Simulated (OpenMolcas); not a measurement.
# W³⁺ among point charges: CASSCF and CASPT2 levels and susceptibility

How does a field of 3 point charges split the states of W³⁺, and what χT follows?

Method: state-averaged CASSCF and CASPT2, spin-orbit coupling by RASSI with atomic mean-field integrals. Code: OpenMolcas 26.06.

### 1 Starting point

```
Species                           : W³⁺ (tungsten, Z = 74, 71 electrons)
Basis                             : ANO-RCC-VTZP [8s7p5d3f2g1h], 104 functions
Scalar Hamiltonian                : DKH2, point nucleus
Inactive shells                   : 1s 2s 2p 3s 3p 3d 4s 4p 4d 4f 5s 5p
Active space                      : 3 electrons in 5 orbitals (5d)
Some configurations of this space : 5d3
Orbitals                          : optimised for each spin and parity, averaged over all roots
```

The outer shells:

5d3
```
5d [↑ ][↑ ][↑ ][  ][  ]
```

The ion sits among 3 point charges of -1.5 e arranged as a planar triangle (D3h), 1.89 Å from the ion.

Each step is its own input file, run in one work folder so that later steps find the files of earlier ones. Labels, J, g values, rates, χT and fits are worked out afterwards by a script from the matrices that RASSI stores.

### 2 GATEWAY and SEWARD: basis and integrals

Contents of a.inp:

```
&GATEWAY
Coord
1

W 0.0 0.0 0.0
Basis=ANO-RCC-VTZP
Group=NoSym
NoMove
AngMom=0.0 0.0 0.0
AMFI
XField
3 Angstrom 0
1.890000 0.000000 0.000000 -1.500000
-0.945000 1.636788 0.000000 -1.500000
-0.945000 -1.636788 0.000000 -1.500000
&SEWARD
```

On the command line:

```bash
$ OMP_NUM_THREADS=1 MOLCAS_MEM=1689 MOLCAS_PROJECT=a pymolcas a.inp > a.log
```

What it wrote:

```text
Basis set label: W.ANO-RCC...8S7P5D3F2G1H.

      Electronic valence basis set:
      ------------------
      Associated Effective Charge  74.000000 au
      Associated Actual Charge     74.000000 au
      Nuclear Model: Point charge

      Shell  nPrim  nBasis  Cartesian Spherical Contaminant
         s      24       8        X
         p      21       7        X
         d      15       5                 X
         f      11       3                 X
         g       4       2                 X
         h       2       1                 X
                  Relativistic Douglas-Kroll-Hess integrals:
                    - DKH order of Hamiltonian: 2
                    - DKH order of Properties : 0
                  Atomic mean-field integrals
```

### 3 Reference wave functions, quartets, 10 roots

Contents of a.inp:

```
&RASSCF
FileOrb=start.orb
Symmetry=1
Spin=4
nActEl=3 0 0
Inactive=34
Ras2=5
CIRoot=10 10 1
SDav=10
CIMx=300
Iter=120 100
PrWF=0.3
OrbListing=Nothing
MaxOrb=0
>>> COPY $Project.JobIph JOB001
```

start.orb holds the contracted functions of the basis, ordered by shell, or the orbitals of the step before.

What it wrote:

```text
Wave function specifications:
      -----------------------------

      Number of closed shell electrons          68
      Number of electrons in active shells       3
      Max number of holes in RAS1 space          0
      Max nr of electrons in RAS3 space          0
      Number of inactive orbitals               34
      Number of active orbitals                  5
      Number of secondary orbitals              65
      Spin quantum number                      1.5
      State symmetry                             1
Orbital specifications:
      -----------------------

      Symmetry species                           1
                                                 a
      Frozen orbitals                            0
      Inactive orbitals                         34
      Active orbitals                            5
      RAS1 orbitals                              0
      RAS2 orbitals                              5
      RAS3 orbitals                              0
      Secondary orbitals                        65
      Deleted orbitals                           0
      Number of basis functions                104
      Number of CSFs                            10
      Number of root(s) required                10
      Iter CI   SX   CI       RASSCF       Energy    max ROT     max BLB   max BLB  Level Ln srch  Step   QN
          iter iter root      energy       change     param      element    value   shift minimum  type update
 Nr of preliminary CI iterations:   1
      Total energies have been shifted. Add               -16000.00 au
        1   1   14    0  -129.36095792    0.00E+00  -1.46E-01*  33  44 1  1.54E-01*  0.37   0.00    SX    NO
        2   1   14    0  -129.47315792   -1.12E-01* -1.03E-01*  27  65 1 -1.16E-01*  0.39   0.00    SX    NO
        3   1   14    0  -129.48807730   -1.49E-02*  6.20E-02   27  65 1  1.01E-01*  0.36   0.00    SX    NO
        4   1   13    0  -129.49269673   -4.62E-03* -4.63E-02   24  62 1 -9.13E-02*  0.37   0.00    SX    NO
        5   1   13    0  -129.49472651   -2.03E-03* -2.15E-02   27  65 1  8.54E-02*  0.34   0.56    SX   YES
        6   1   13    0  -129.49677065   -2.04E-03* -2.07E-02   29  67 1 -6.56E-02*  0.35   0.58    SX   YES
        7   1   13    0  -129.49785936   -1.09E-03* -9.20E-03   27  65 1  5.36E-02*  0.34   0.57    SX   YES
        8   1   12    0  -129.49841334   -5.54E-04* -1.04E-02   29  67 1 -4.48E-02*  0.35   0.55    SX   YES
        9   1   12    0  -129.49876775   -3.54E-04* -4.66E-03   27  65 1  3.86E-02*  0.34   0.55    LS   YES
       10   1   11    0  -129.49957640   -8.09E-04* -8.15E-03   37  40 1 -2.14E-03*  0.34   1.02    QN   YES
       11   1   10    0  -129.49961259   -3.62E-05* -1.05E-02   37  40 1 -1.24E-03*  0.34   2.32    LS   YES
       12   1    9    0  -129.49962988   -1.73E-05*  6.73E-04   25  63 1 -8.03E-04*  0.34   1.02    QN   YES
       13   1    8    0  -129.49963054   -6.66E-07*  2.57E-04   35  44 1  8.51E-05   0.34   1.20    QN   YES
       14   1    7    0  -129.49963061   -6.96E-08*  1.21E-04   30  68 1  4.78E-05   0.34   1.35    QN   YES
       15   1    5    0  -129.49963062   -9.96E-09  -1.19E-05   29  67 1  1.42E-05   0.34   1.12    QN   YES
      Convergence after 15 iterations
       16   1    5    0  -129.49963062   -3.80E-10  -1.19E-05   34  45 1 -3.20E-06   0.34   1.12    QN   YES
      Natural orbitals and occupation numbers for root  1
      sym 1:   0.975990   0.975990   1.000000   0.024010   0.024010
      Natural orbitals and occupation numbers for root  2
      sym 1:   0.500000   0.500000   1.000000   0.500000   0.500000
      Natural orbitals and occupation numbers for root  3
      sym 1:   0.500000   0.500000   1.000000   0.500000   0.500000
::    RASSCF root number  1 Total energy: -16129.58480790
::    RASSCF root number  2 Total energy: -16129.54441583
::    RASSCF root number  3 Total energy: -16129.54357856
::    RASSCF root number  4 Total energy: -16129.52768719
::    RASSCF root number  5 Total energy: -16129.52768719
::    RASSCF root number  6 Total energy: -16129.50759076
::    RASSCF root number  7 Total energy: -16129.50759076
::    RASSCF root number  8 Total energy: -16129.45239234
::    RASSCF root number  9 Total energy: -16129.40027785
::    RASSCF root number 10 Total energy: -16129.40027785
```

### 4 Reference wave functions, doublets, 40 roots

Contents of a.inp:

```
&RASSCF
FileOrb=start.orb
Symmetry=1
Spin=2
nActEl=3 0 0
Inactive=34
Ras2=5
CIRoot=40 40 1
SDav=40
CIMx=300
Iter=120 100
PrWF=0.3
OrbListing=Nothing
MaxOrb=0
>>> COPY $Project.JobIph JOB002
```

What it wrote:

```text
Wave function specifications:
      -----------------------------

      Number of closed shell electrons          68
      Number of electrons in active shells       3
      Max number of holes in RAS1 space          0
      Max nr of electrons in RAS3 space          0
      Number of inactive orbitals               34
      Number of active orbitals                  5
      Number of secondary orbitals              65
      Spin quantum number                      0.5
      State symmetry                             1
Orbital specifications:
      -----------------------

      Symmetry species                           1
                                                 a
      Frozen orbitals                            0
      Inactive orbitals                         34
      Active orbitals                            5
      RAS1 orbitals                              0
      RAS2 orbitals                              5
      RAS3 orbitals                              0
      Secondary orbitals                        65
      Deleted orbitals                           0
      Number of basis functions                104
      Number of CSFs                            40
      Number of root(s) required                40
      Iter CI   SX   CI       RASSCF       Energy    max ROT     max BLB   max BLB  Level Ln srch  Step   QN
          iter iter root      energy       change     param      element    value   shift minimum  type update
 Nr of preliminary CI iterations:   1
      Total energies have been shifted. Add               -16000.00 au
        1   1   12    0  -129.42257252    0.00E+00  -8.63E-03   31  37 1 -5.51E-03*  0.32   0.00    SX    NO
        2   1   11    0  -129.42320287   -6.30E-04*  1.96E-03   32  48 1 -4.31E-03*  0.31   0.00    SX    NO
        3   1   11    0  -129.42324848   -4.56E-05*  9.92E-04   24  65 1 -2.29E-03*  0.31   0.00    SX    NO
        4   1   10    0  -129.42325454   -6.06E-06* -4.25E-04   28  63 1  2.20E-03*  0.31   0.00    SX    NO
        5   1   10    0  -129.42325587   -1.34E-06* -3.14E-04   28  63 1 -2.05E-03*  0.31   0.56    SX   YES
        6   1    9    0  -129.42325640   -5.26E-07* -1.67E-04   28  63 1  1.91E-03*  0.31   0.53    SX   YES
        7   1    9    0  -129.42325672   -3.15E-07* -8.01E-05   27  67 1 -1.78E-03*  0.31   0.52    LS   YES
        8   1    8    0  -129.42325849   -1.78E-06*  1.02E-04   35  44 1 -3.49E-05   0.31   1.00    QN   YES
        9   1    7    0  -129.42325853   -3.13E-08*  7.60E-05   35  44 1 -1.53E-05   0.31   1.72    QN   YES
       10   1    5    0  -129.42325853   -7.03E-09  -5.38E-06   32  45 1 -2.87E-06   0.31   1.02    QN   YES
      Convergence after 10 iterations
       11   1    5    0  -129.42325853   -7.82E-11  -5.38E-06   32  45 1 -1.04E-06   0.31   1.02    QN   YES
      Natural orbitals and occupation numbers for root  1
      sym 1:   0.047340   0.401400   1.562560   0.953234   0.035465
      Natural orbitals and occupation numbers for root  2
      sym 1:   0.047285   0.953234   1.562561   0.401400   0.035520
      Natural orbitals and occupation numbers for root  3
      sym 1:   0.038446   0.837600   1.123189   0.837796   0.162968
::    RASSCF root number  1 Total energy: -16129.52682994
::    RASSCF root number  2 Total energy: -16129.52682994
::    RASSCF root number  3 Total energy: -16129.52330418
::    RASSCF root number  4 Total energy: -16129.52330418
::    RASSCF root number  5 Total energy: -16129.52265449
::    RASSCF root number  6 Total energy: -16129.50452637
::    RASSCF root number  7 Total energy: -16129.50452637
::    RASSCF root number  8 Total energy: -16129.49675858
::    RASSCF root number  9 Total energy: -16129.49675858
::    RASSCF root number 10 Total energy: -16129.49383150
::    RASSCF root number 11 Total energy: -16129.49222312
::    RASSCF root number 12 Total energy: -16129.49137639
::    RASSCF root number 13 Total energy: -16129.47810673
::    RASSCF root number 14 Total energy: -16129.47810673
::    RASSCF root number 15 Total energy: -16129.46126518
::    RASSCF root number 16 Total energy: -16129.45900443
::    RASSCF root number 17 Total energy: -16129.45222611
::    RASSCF root number 18 Total energy: -16129.45222611
::    RASSCF root number 19 Total energy: -16129.44627917
::    RASSCF root number 20 Total energy: -16129.44627917
::    RASSCF root number 21 Total energy: -16129.44584793
::    RASSCF root number 22 Total energy: -16129.43960676
::    RASSCF root number 23 Total energy: -16129.43960676
::    RASSCF root number 24 Total energy: -16129.42946495
::    RASSCF root number 25 Total energy: -16129.40669850
::    RASSCF root number 26 Total energy: -16129.40669850
::    RASSCF root number 27 Total energy: -16129.38620399
::    RASSCF root number 28 Total energy: -16129.38120081
::    RASSCF root number 29 Total energy: -16129.38120081
::    RASSCF root number 30 Total energy: -16129.36189250
```

(Part 1 of 2 ends here.)

Run times: of two timed runs behind this, the shorter took 25 s of wall time and the longer 82 s, on one thread of Arm Neoverse V1. The hosts were shared with other jobs.
